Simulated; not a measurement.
**BeTe: single points about a listed cell**

How do energy, forces, pressure and gap of BeTe change under further strains and shifts, distortions that keep the symmetry? Each case is one self-consistent run.

The COD entry's cell or inner coordinates are ideal or old and differ from later refinements, so a difference from it is no clean test against experiment.

Program: an electronic-structure code. Level of theory: DFT PBE, scalar-relativistic, plane waves, PAW. These are calculated values, not measurements.

1 further run of the same task is left out (set aside as unsound or not needed).

## Step 1: The structure to begin with

It takes space group F-43m (No. 216, cubic). The conventional cell has a = 5.540 Å, b = 5.540 Å, c = 5.540 Å, α = 90.00°, β = 90.00°, γ = 90.00°. Be (site symmetry -43m) has 4 Te at 2.40 Å as nearest neighbours. Te (site symmetry -43m) has 4 Be at 2.40 Å as nearest neighbours.

Coordinates:

```cif
data_structure
_symmetry_space_group_name_H-M 'P 1'
_symmetry_Int_Tables_number 1
_cell_length_a 3.9174
_cell_length_b 3.9174
_cell_length_c 3.9174
_cell_angle_alpha 60.000
_cell_angle_beta 60.000
_cell_angle_gamma 60.000
_cell_volume 42.51
loop_
_atom_site_label
_atom_site_type_symbol
_atom_site_fract_x
_atom_site_fract_y
_atom_site_fract_z
_atom_site_occupancy
Be1 Be 0.00000 0.00000 0.00000 1
Te1 Te 0.75000 0.75000 0.75000 1
```

The structure comes from the Crystallography Open Database.

## Step 2: A change within a subgroup

What differs from the listed cell: strain xx, yy, zz, yz, xz, xy = +3.0, +3.4, +3.0, -2.0, -1.1, +2.0 %; atoms moved by 0.06 Å root mean square, at most 0.06 Å.

input.yaml reads:

```yaml
crystal:
  lattice:
    - [0.0260934, 2.8081706, 2.7967028]
    - [2.8227962, 0.0, 2.8227962]
    - [2.9075028, 2.9189706, -0.0847066]
  atoms:
    - { symbol: Be, position: [0.014476266, 0.0007984465, -0.016073159] }
    - { symbol: Te, position: [0.735523734, 0.7492015535, 0.766073159] }
basis:
  ecutwfc: 420
kpoints:
  mp_grid: { grid: [8, 8, 8] }
hamiltonian:
  xc: pbe
scf:
  occupations: { method: gaussian, width: 0.02 }
output:
  forces: true
  stress: true
  eigenvalues: true
  write_density: true
  write_potential: true
  elf: true
  volumetric_format: npy
```

Started as:

```bash
$ dft run input.yaml --threads 1 --pin off --max-ram 1331MiB --backend cpu --events-out ev --progress --plain --runs-dir out
```

The program printed, cut to the lines that bear on the results:

```text
Warning: RAYON_NUM_THREADS=1 ignored (pool sized by the plan → 1); use --threads N
[...]
Pseudopotentials: kind: paw
Pseudopotential: Be, paw, valence charge 2, recommended cutoff 420 eV (normal), Be.paw
Pseudopotential: Te, paw, valence charge 16, recommended cutoff 420 eV (normal), Te.paw
Functional definition: PBE
[...]
Crystal: 2 atoms, lattice volume = 46.548 Å³
Basis set: ecut = 420 eV, 911 PW (Γ), exchange–correlation on 54×54×60 points (8 copies of the dense FFT grid, shifted against one another)
Bands: 13, of which v1, the nominal top of the filled ones, is band 9 counted from 1 (8 counted from 0)
Symmetry: 2 space group operations
Space group: Cm (ITA 8), of the structure as read, at distance tolerance 3.6e-5 Å
k-points: 150 of 512 (time reversal used)
[...]
SCF iter   1: F=—  HF=-7073.351510 eV  |F-HF|=—  |Δ(HF+E_count)|=         —  Δρ=6.25e-4  dr2=2.42e-4  ethr=1.77e-3  ⟨swp⟩=7.4  Hψ=13140  notcnv=0
[...]
SCF iter   7: F=-7073.351402 eV  HF=-7073.351402 eV  |F-HF|=7.18e-8  |Δ(HF+E_count)|=   2.54e-7  Δρ=9.63e-6  dr2=8.43e-8  ethr=5.56e-10  ⟨swp⟩=7.1  Hψ=11879  notcnv=0
[...]
SCF converged after 7 iterations
Free energy (F): -7073.351402 eV
[...]
E sigma→0 (E₀):  -7073.351402 eV
Fermi energy:    7.963768 eV
[...]
--- Forces (eV/Å), atoms counted from 1 ---
  atom   1  Be     0.60634738    -0.16151314    -0.60634738
  atom   2  Te    -0.60635126     0.16150717     0.60635126
[...]
--- Stress (GPa, compression-positive) ---
       -0.194291      -2.933536       0.085593
       -2.933533      -0.286719       2.933533
        0.085593       2.933536      -0.194291
  P = ⅓ Tr σ = -0.2251 GPa (-2.251 kbar)
--- Band table (eV; the first three rows and the last of 150) ---
  k-point 0: bands = ["-29.2944", "-29.2884", "-29.2794", "-29.2744", "-29.2723", "-5.1994", "6.5548", "6.8876", "7.0068", "9.7535", "10.5894", "10.6136", "11.1467"]
[...]
```

It took 22 s on 1 thread of an x86-64 CPU, shared host; peak memory 0.41 GiB.

The maps below are laid out on this run's own conventional cell (a, b, c = 6.848, 3.992, 4.076 Å).

Density in a lattice plane of the grid's cell (edges 6.85 and 4.08 Å, at 0.000 of the third edge), which holds Be and Te.

Values in e/Å³, 8 rows by 12 columns:
```
 0.16  0.11  0.05  0.02  0.02  0.05  0.14  0.26  0.29  0.22  0.19  0.17
 0.16  0.06  0.02  0.01  0.02  0.04  0.07  0.08  0.08  0.10  0.17  0.23
 0.16  0.05  0.02  0.02  0.02  0.03  0.03  0.03  0.06  0.16  0.33  0.33
 0.18  0.06  0.03  0.04  0.04  0.03  0.02  0.04  0.15  0.50  0.79  0.53
 0.20  0.09  0.08  0.08  0.05  0.03  0.03  0.12  0.60  4.84  5.01  0.65
 0.23  0.15  0.15  0.11  0.05  0.03  0.07  0.36  4.18 16.64  5.56  0.57
 0.18  0.17  0.17  0.09  0.04  0.04  0.14  0.63  6.40  7.90  1.05  0.43
 0.05  0.18  0.11  0.05  0.03  0.05  0.19  0.57  1.15  0.69  0.40  0.26
```
Columns run along the first of these edges and rows up along the second, over one cell in 12 and 8 even steps from the bottom left corner. Atoms in the plane (fractional): Be at (0.00, 0.02), Te at (0.75, 0.23).

ELF in the same plane.

Ten even steps from '0' (0.00) to '9' (0.86):
```
012210000024676666787410
332100000013566666554333
642000000001233322236898
741000000000000011479999
742000000000000025788888
742000000000000257666667
752111110000003565433457
852222210000025652001468
731233210000256520001579
300243210001465410014799
000343100003665421257994
001331000014765545689940
```
Columns run along the first of these edges and rows up along the second, over one cell in 24 and 12 even steps from the bottom left corner. Atoms in the plane (fractional): Be at (0.00, 0.02), Te at (0.75, 0.23).

Both are smooth fields of the valence electrons: close to the nuclei they are not physical.

The highest ELF values outside the cores: 0.90 on the Be–Te line, 0.8 Å from Be.

## Step 3: Changing settings: chi_scale 0.0

input.yaml: that of step 2 with these lines changed.

```diff
@@ -16,9 +16,6 @@
   occupations: { method: gaussian, width: 0.02 }
+  initial_density: { chi_scale: 0.0 }
 output:
   forces: true
+  eigenvalues: true
   stress: true
-  eigenvalues: true
-  write_density: true
-  write_potential: true
-  elf: true
-  volumetric_format: npy
```

Started as:

```bash
$ dft run input.yaml --threads 1 --pin off --max-ram 1331MiB --backend cpu --events-out ev --progress --plain --runs-dir out
```

The program printed, cut to the lines that bear on the results:

```text
Warning: RAYON_NUM_THREADS=1 ignored (pool sized by the plan → 1); use --threads N
[...]
Pseudopotentials: kind: paw
Pseudopotential: Be, paw, valence charge 2, recommended cutoff 420 eV (normal), Be.paw
Pseudopotential: Te, paw, valence charge 16, recommended cutoff 420 eV (normal), Te.paw
Functional definition: PBE
[...]
Crystal: 2 atoms, lattice volume = 46.548 Å³
Basis set: ecut = 420 eV, 911 PW (Γ), exchange–correlation on 54×54×60 points (8 copies of the dense FFT grid, shifted against one another)
Bands: 13, of which v1, the nominal top of the filled ones, is band 9 counted from 1 (8 counted from 0)
Symmetry: 2 space group operations
Space group: Cm (ITA 8), of the structure as read, at distance tolerance 3.6e-5 Å
k-points: 150 of 512 (time reversal used)
[...]
SCF iter   1: F=—  HF=-7073.450516 eV  |F-HF|=—  |Δ(HF+E_count)|=         —  Δρ=2.72e-2  dr2=4.14e-1  ethr=3.10e-3  ⟨swp⟩=6.5  Hψ=12901  notcnv=0
[...]
SCF iter   7: F=-7073.351402 eV  HF=-7073.351402 eV  |F-HF|=4.32e-10  |Δ(HF+E_count)|=   7.14e-8  Δρ=4.28e-6  dr2=8.47e-9  ethr=3.11e-10  ⟨swp⟩=3.0  Hψ=6900  notcnv=0
[...]
SCF converged after 7 iterations
Free energy (F): -7073.351402 eV
[...]
E sigma→0 (E₀):  -7073.351402 eV
Fermi energy:    7.963773 eV
[...]
--- Forces (eV/Å), atoms counted from 1 ---
  atom   1  Be     0.60637041    -0.16151769    -0.60637041
  atom   2  Te    -0.60636353     0.16152134     0.60636353
[...]
--- Stress (GPa, compression-positive) ---
       -0.194924      -2.933460       0.085540
       -2.933457      -0.287373       2.933457
        0.085540       2.933460      -0.194924
  P = ⅓ Tr σ = -0.2257 GPa (-2.257 kbar)
--- Band table (eV; the first three rows and the last of 150) ---
  k-point 0: bands = ["-29.2940", "-29.2880", "-29.2790", "-29.2740", "-29.2719", "-5.1993", "6.5548", "6.8876", "7.0069", "9.7534", "10.5893", "10.6135", "11.1466"]
[...]
```

Wall time 17 s (1 thread of an x86-64 CPU, shared host); peak memory 0.41 GiB.

| run | ending | energy change | pressure (GPa) | gap (eV) | force (eV/Å) | cycles | time |
| --- | --- | --- | --- | --- | --- | --- | --- |
| step 2 | converged | 0 | -0.2 | 1.91 | 0.87 | 7 | 22 s |
| variant | converged | 0.0 meV/atom | -0.2 | 1.91 | 0.87 | 7 | 17 s |

Energy and cycle count are those of the reference, so the change (start) left the result and the number of cycles as they were.

## Step 4: A distortion that keeps the symmetry

Against the listed cell: strain xx, yy, zz, yz, xz, xy = -3.9, -3.9, -3.9, +0.0, +0.0, +0.0 %.

input.yaml reads:

```yaml
crystal:
  lattice:
    - [0.0, 2.6626625, 2.6626625]
    - [2.6626625, 0.0, 2.6626625]
    - [2.6626625, 2.6626625, 0.0]
  atoms:
    - { symbol: Be, position: [0.0, 0.0, 0.0] }
    - { symbol: Te, position: [0.75, 0.75, 0.75] }
basis:
  ecutwfc: 420
kpoints:
  mp_grid: { grid: [8, 8, 8] }
hamiltonian:
  xc: pbe
scf:
  occupations: { method: gaussian, width: 0.02 }
output:
  forces: true
  stress: true
  eigenvalues: true
  write_density: true
  write_potential: true
  elf: true
  volumetric_format: npy
```

Started as:

```bash
$ dft run input.yaml --threads 1 --pin off --max-ram 1331MiB --backend cpu --events-out ev --progress --plain --runs-dir out
```

The program printed, cut to the lines that bear on the results:

```text
Warning: RAYON_NUM_THREADS=1 ignored (pool sized by the plan → 1); use --threads N
[...]
Pseudopotentials: kind: paw
Pseudopotential: Be, paw, valence charge 2, recommended cutoff 420 eV (normal), Be.paw
Pseudopotential: Te, paw, valence charge 16, recommended cutoff 420 eV (normal), Te.paw
Functional definition: PBE
[...]
Crystal: 2 atoms, lattice volume = 37.755 Å³
Basis set: ecut = 420 eV, 725 PW (Γ), exchange–correlation on 54×54×54 points (8 copies of the dense FFT grid, shifted against one another)
Bands: 13, of which v1, the nominal top of the filled ones, is band 9 counted from 1 (8 counted from 0)
Symmetry: 24 space group operations
Space group: F-43m (ITA 216), of the structure as read, at distance tolerance 3.4e-5 Å
k-points: 29 of 512 (time reversal used)
[...]
SCF iter   1: F=—  HF=-7073.135492 eV  |F-HF|=—  |Δ(HF+E_count)|=         —  Δρ=7.73e-4  dr2=2.26e-4  ethr=1.77e-3  ⟨swp⟩=6.6  Hψ=2415  notcnv=0
[...]
SCF iter   7: F=-7073.135284 eV  HF=-7073.135284 eV  |F-HF|=9.29e-9  |Δ(HF+E_count)|=   5.79e-8  Δρ=3.93e-6  dr2=8.70e-9  ethr=5.56e-10  ⟨swp⟩=8.6  Hψ=2106  notcnv=0
[...]
SCF converged after 7 iterations
Free energy (F): -7073.135284 eV
[...]
E sigma→0 (E₀):  -7073.135284 eV
Fermi energy:    10.645188 eV
[...]
--- Forces (eV/Å), atoms counted from 1 ---
  atom   1  Be    -0.00000000     0.00000000    -0.00000000
  atom   2  Te    -0.00000000     0.00000000     0.00000000
[...]
--- Stress (GPa, compression-positive) ---
       15.076400      -0.000000      -0.000000
       -0.000000      15.076400       0.000000
        0.000000       0.000000      15.076400
  P = ⅓ Tr σ = 15.0764 GPa (150.764 kbar)
--- Band table (eV; the first three rows and the last of 29) ---
  k-point 0: bands = ["-26.7696", "-26.7696", "-26.7696", "-26.7452", "-26.7452", "-3.6574", "9.8824", "9.8824", "9.8824", "13.3322", "13.3322", "13.3322", "15.0250"]
[...]
```

Wall time 4.7 s (1 thread of an x86-64 CPU, shared host); peak memory 0.33 GiB.

The maps below are laid out on this run's own conventional cell (a, b, c = 5.325, 5.325, 5.325 Å).

Density in a lattice plane of the grid's cell (edges 5.33 and 5.33 Å, at 0.000 of the third edge), which holds Be.

Ten even steps from ' ' (0.03 e/Å³) to '@' (0.26 e/Å³):
```
==++%%@@%%##++--::..          ..::--++##%%@@%%++
%%%%@@@@@@%%**==--::..      ..::--==**%%@@@@@@%%
%%@@@@@@@@%%##**++--::......::--++**##%%@@@@@@@@
######%%@@@@%%%%**++==------==++**##%%@@@@%%####
++++**##%%@@@@@@%%##**++==++**##%%@@@@@@%%##**++
----==++**##%%@@@@%%##########%%@@@@%%%%**++==--
....::--++**##%%@@@@@@@@%%@@@@@@@@%%##**++--::..
    ..::--==**%%@@@@@@%%%%%%@@@@@@%%**==--::..  
      ..::--++##%%@@%%++==++%%@@%%##++--::..    
      ..::--++**%%%%##--  --##%%%%**==--::..    
      ..::--++##%%@@%%++==++%%@@%%##++--::..    
    ..::--==**%%@@@@@@%%%%%%@@@@@@%%**==--::..  
....::--++**##%%@@@@@@@@%%@@@@@@@@%%##**++--::..
----==++**##%%@@@@%%##########%%@@@@%%%%**++==--
==++**##%%@@@@@@%%##**++++++**##%%@@@@@@%%##**++
######%%@@@@%%%%**++==------==++**##%%@@@@%%####
%%@@@@@@@@%%##**++--::......::--++**##%%@@@@@@@@
%%%%@@@@@@%%**==--::..      ..::--==**%%@@@@@@%%
==++%%@@%%##++--::..          ..::--++##%%@@%%++
  --##%%%%**==--::..          ..::--++**%%%%##--
```
Columns run along the first of these edges and rows up along the second, over one cell in 24 and 20 even steps from the bottom left corner. Atoms in the plane (fractional): Be at (0.00, 0.00), Be at (0.50, 0.50).

ELF in the same plane.

Ten even steps from ' ' (0.00) to '@' (0.69):
```
    ::++****++--::..          ..::--++****++::  
..::++%%%%%%##++==::..      ..::==++##%%%%%%++::
==**%%@@@@@@%%##**==::......::==**##%%@@@@@@%%**
++**##@@@@@@%%%%##**==--::--==**##%%%%@@@@@@##**
====**##%%%%%%%%%%##**======**##%%%%%%%%%%##**==
::--==**##%%%%@@@@@@##**++**##@@@@@@%%%%##**==--
....::==**##%%@@@@@@%%**==**%%@@@@@@%%##**==::..
    ..::==++##%%%%%%++::..::++%%%%%%##++==::..  
      ..::--++****++::      ::++****++--::..    
        ..::==++++--          --++++==::..      
      ..::--++****++::      ::++****++--::..    
    ..::==++##%%%%%%++::..::++%%%%%%##++==::..  
....::==**##%%@@@@@@%%**==**%%@@@@@@%%##**==::..
::--==**##%%%%@@@@@@##**++**##@@@@@@%%%%##**==--
====**##%%%%%%%%%%##**======**##%%%%%%%%%%##**==
++**##@@@@@@%%%%##**==--::--==**##%%%%@@@@@@##**
==**%%@@@@@@%%##**==::......::==**##%%@@@@@@%%**
..::++%%%%%%##++==::..      ..::==++##%%%%%%++::
    ::++****++--::..          ..::--++****++::  
      --++++==::..              ..::==++++--    
```
Columns run along the first of these edges and rows up along the second, over one cell in 24 and 20 even steps from the bottom left corner. Atoms in the plane (fractional): Be at (0.00, 0.00), Be at (0.50, 0.50).

Both are smooth fields of the valence electrons: close to the nuclei they are not physical.

The highest ELF values outside the cores: 0.88 on the Be–Te line, 1.0 Å from Be.

## Step 5: Changing settings: eigensolver.kind davidson

input.yaml: that of step 4 with these lines changed.

```diff
@@ -16,9 +16,6 @@
   occupations: { method: gaussian, width: 0.02 }
+  eigensolver: { kind: davidson }
 output:
   forces: true
+  eigenvalues: true
   stress: true
-  eigenvalues: true
-  write_density: true
-  write_potential: true
-  elf: true
-  volumetric_format: npy
```

Started as:

```bash
$ dft run input.yaml --threads 1 --pin off --max-ram 1331MiB --backend cpu --events-out ev --progress --plain --runs-dir out
```

The program printed:

```text
Warning: RAYON_NUM_THREADS=1 ignored (pool sized by the plan → 1); use --threads N
Engine: dft, x86_64-unknown-linux-gnu
Pseudopotentials: kind: paw
Pseudopotential: Be, paw, valence charge 2, recommended cutoff 420 eV (normal), Be.paw
Pseudopotential: Te, paw, valence charge 16, recommended cutoff 420 eV (normal), Te.paw
Functional definition: PBE
  parameter kappa = 0.804
  parameter beta = 0.06672455060314922
  exchange = pbe_x(kappa = kappa, mu = beta*pi^2/3)
  correlation = pbe_c(beta = beta)
Crystal: 2 atoms, lattice volume = 37.755 Å³
Basis set: ecut = 420 eV, 725 PW (Γ), exchange–correlation on 54×54×54 points (8 copies of the dense FFT grid, shifted against one another)
Bands: 13, of which v1, the nominal top of the filled ones, is band 9 counted from 1 (8 counted from 0)
Symmetry: 24 space group operations
Space group: F-43m (ITA 216), of the structure as read, at distance tolerance 3.4e-5 Å
k-points: 29 of 512 (time reversal used)
Non-local potential: Be, projectors of the file, l = 0: 2, l = 1: 2, l = 2: 1
Non-local potential: Te, projectors of the file, l = 0: 2, l = 1: 2, l = 2: 2, l = 3: 2
PAW form: soft (Blöchl's): semilocal exchange-correlation on the pseudo side does not see the compensation charge
PAW one-centre angular grid: Be, 110 points (default); XC on 64 Gauss nodes
PAW one-centre angular grid: Te, 590 points (default); XC on 64 Gauss nodes
Initial density: superposition of atomic densities (neutral atoms: chi_scale 0, normalization atom), corrected by the library's trained network
Initial wavefunctions: pseudopotential atomic-orbital guess
Functional: x = pbe(κ = 0.804, μ = 0.2195149727645171), c = pbe(β = 0.06672455060314922)
SCF iter   1: F=—  HF=-7073.134826 eV  |F-HF|=—  |Δ(HF+E_count)|=         —  Δρ=5.97e-4  dr2=1.31e-4  ethr=1.77e-3  ⟨swp⟩=9.1  Hψ=1866  notcnv=0
preconditioner: auto → none  [insulator: Δε(μ)=1.526 eV  Ē_g=11.221 eV  σ=0.020 eV  W_gap=1.00  n_scr=14 (ndim 8)  ℏωp=17.1 eV  f_vac=0.004  D(μ)=0.00/eV (n_scr^D=0)  ε∞_Penn≈3.3]
SCF iter   2: F=—  HF=-7073.135207 eV  |F-HF|=—  |Δ(HF+E_count)|=   3.81e-4  Δρ=2.83e-4  dr2=2.10e-5  ethr=7.29e-7  ⟨swp⟩=4.3  Hψ=1244  notcnv=0  defer=2
iter 3 solved again at ethr=4.89e-9 eV; its pass at ethr=1.17e-7 eV (dr2=8.79e-7 eV) is discarded
SCF iter   3: F=—  HF=-7073.135282 eV  |F-HF|=—  |Δ(HF+E_count)|=   7.52e-5  Δρ=5.45e-5  dr2=9.01e-7  ethr=4.89e-9  ⟨swp⟩=2.2  Hψ=1342  notcnv=0
automatic band count: iteration 3 solves 12 bands in place of 13: the levels show a gap, and the empty bands left out lie too high to hold charge; the band table lists the bands solved (type scf.n_extra_bands for more)
iter 4 did not close the SCF: its close was put off for the readings that it lacked (scf_convergence_deferred on its scf_iter line)
SCF iter   4: F=-7073.135284 eV  HF=-7073.135284 eV  |F-HF|=1.71e-7  |Δ(HF+E_count)|=   2.04e-6  Δρ=1.27e-5  dr2=3.37e-8  ethr=4.89e-9  ⟨swp⟩=3.0  Hψ=725  notcnv=0
iter 5 did not close the SCF: its close was put off for the readings that it lacked (scf_convergence_deferred on its scf_iter line)
SCF iter   5: F=-7073.135284 eV  HF=-7073.135284 eV  |F-HF|=2.69e-9  |Δ(HF+E_count)|=   1.95e-7  Δρ=2.64e-6  dr2=1.38e-9  ethr=1.87e-10  ⟨swp⟩=3.2  Hψ=875  notcnv=0
SCF iter   6: F=-7073.135284 eV  HF=-7073.135284 eV  |F-HF|=6.37e-12  |Δ(HF+E_count)|=   3.44e-9  Δρ=8.16e-7  dr2=1.70e-10  ethr=7.67e-12  ⟨swp⟩=3.2  Hψ=875  notcnv=0
SCF 1 converged in 6 iterations: F = -7073.135284 eV  dr2 = 1.70e-10
  Residual-converged pass: ⟨swp⟩=2.0  Hψ=445  notcnv=0  max |occ|·‖R‖ = 6.5e-6 eV (tolerance 6.7e-6 eV)  dr2=1.71e-10  dr2_onsite=1.24e-10  max |Δocc| = 0.0e0
SCF converged after 6 iterations
Free energy (F): -7073.135284 eV
Harris-Foulkes:  -7073.135284 eV  (|F-HF|=6.37e-12)
Internal energy: -7073.135284 eV  (E = F + TS)
E sigma→0 (E₀):  -7073.135284 eV
Fermi energy:    10.645202 eV
--- Per-component energies (eV) ---
  E_band       = -233.146448
  E_kinetic    = 204.805396
  E_local      = -1224.455235  (includes V_loc(G=0)·N_el)
  E_nonlocal   = -304.367924
  E_hartree    = 800.369399
  E_xc         = -145.408080
  E_vxc        = -126.844042  (∫ρ·V_xc dr)
  E_paw        = -4723.021942  (= ΣΔE_a)
  E_vpaw       = -383.022826  (= ΣTr[D̂ρ^β])
  E_aug_tail   = -0.000156  (compensation charges beyond the density's cutoff)
  E_ewald      = -1681.056742
  E_smearing   = -0.000000  (= −TS)
  E_closure    = 0.000000  (closes the sum)
  Σ components = -7073.135284   (vs F -7073.135284, Δ=0.00e0)
--- Forces (eV/Å), atoms counted from 1 ---
  atom   1  Be    -0.00000000     0.00000000     0.00000000
  atom   2  Te    -0.00000000     0.00000000     0.00000000
  max |Σ_I F_I| component: 4.05e-16 eV/Å
--- Stress (GPa, compression-positive) ---
       15.076088      -0.000000      -0.000000
        0.000000      15.076088       0.000000
       -0.000000       0.000000      15.076088
  P = ⅓ Tr σ = 15.0761 GPa (150.761 kbar)
--- Band table (eV; the first three rows and the last of 29) ---
  k-point 0: bands = ["-26.7694", "-26.7694", "-26.7694", "-26.7450", "-26.7450", "-3.6573", "9.8824", "9.8824", "9.8824", "13.3322", "13.3322", "13.3322"]
  k-point 1: bands = ["-26.7688", "-26.7684", "-26.7684", "-26.7449", "-26.7449", "-3.4720", "8.3229", "9.5614", "9.5614", "13.6230", "13.7733", "13.7733"]
  k-point 2: bands = ["-26.7673", "-26.7662", "-26.7662", "-26.7444", "-26.7444", "-2.9496", "5.9367", "8.9988", "8.9988", "13.5826", "14.3851", "14.3851"]
  k-point 28: bands = ["-26.7644", "-26.7635", "-26.7556", "-26.7470", "-26.7419", "-1.1168", "4.5160", "5.2094", "5.7870", "15.2613", "15.2869", "15.8006"]
```

It took 4.6 s on 1 thread of an x86-64 CPU, shared host; peak memory 0.31 GiB.

| run | ending | energy change | pressure (GPa) | gap (eV) | force (eV/Å) | cycles | time |
| --- | --- | --- | --- | --- | --- | --- | --- |
| step 4 | converged | 0 | 15.1 | 1.53 | 0.00 | 7 | 4.7 s |
| variant | converged | 0.0 meV/atom | 15.1 | 1.53 | 0.00 | 6 | 4.6 s |

Same state: the changed solver leaves the energy within 0.5 meV/atom.

(Part 1 of 2 ends here.)
